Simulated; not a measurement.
The system is ZrNbCN.

```xyz
4
Lattice="1.6140 0.9318 5.3024 -1.6140 0.9318 5.3024 0.0000 -1.8637 5.3024" Properties=species:S:1:pos:R:3 pbc="T T T"
Nb    0.0000    0.0000    4.0281
Zr    0.0000    0.0000   11.8930
N     0.0000    0.0000    7.9919
C     0.0000    0.0000   15.8551
```

The cell comes from a database or a generator and needn't be the stable form of this composition.

```yaml
Program: an electronic-structure code
Task: single point
Functional: PBEsol
Potentials_or_basis: built-in PAW
Cutoff: "420 eV (not typed: the program's choice for these potentials)"
k_mesh: 10 × 10 × 10
Occupations: fermi-dirac, width 0.05 eV
Spin: no spin polarisation
```

On this cell: pressure -10.8 GPa; largest force 0.126 eV/Å; band gap on the k mesh none (metal or under the smearing width).

The same run follows on a disturbed copy (atoms moved at random, drawn with an rms of 0.05 Å):

```xyz
4
Lattice="1.6140 0.9318 5.3024 -1.6140 0.9318 5.3024 0.0000 -1.8637 5.3024" Properties=species:S:1:pos:R:3 pbc="T T T"
Nb   -0.0177    0.0007    4.0374
Zr    0.0287   -0.0047   11.8594
N    -0.0407    0.0091    8.0530
C     0.0165   -0.0173   15.8879
```

Q: What does the disturbed cell give?

A: The energy (extrapolated to zero smearing) moves by +15.3 meV/atom; pressure -9.8 GPa; largest force 1.110 eV/Å; band gap on the k mesh none (metal or under the smearing width).

Forces in eV/Å, atoms in the order of the input:
```
Nb   0.089 -0.074 -0.042
Zr  -0.235 -0.071  1.083
N    0.339 -0.098 -0.579
C   -0.192  0.243 -0.461
```

Stress tensor (GPa, compression positive):
```
-10.19  -0.49  -1.33
 -0.49 -10.28   0.18
 -1.33   0.18  -8.88
```

Caveats: the PAW data sets come from PBE, with cores solved anew for the run's functional, which leaves a small shift of forces and pressure.

Timing: of two timed runs behind this (PBEsol single point; inputs of 4 atoms), the shorter needed 6.2 s of wall time and the longer 26 s, on one thread of Intel Xeon at 2.3 GHz. Launch command: `dft run input.yaml --threads 1 --pin off --max-ram 3584MiB --backend cpu --events-out ev --progress --plain --runs-dir out`. The hosts were shared with other jobs. The program was a development build.
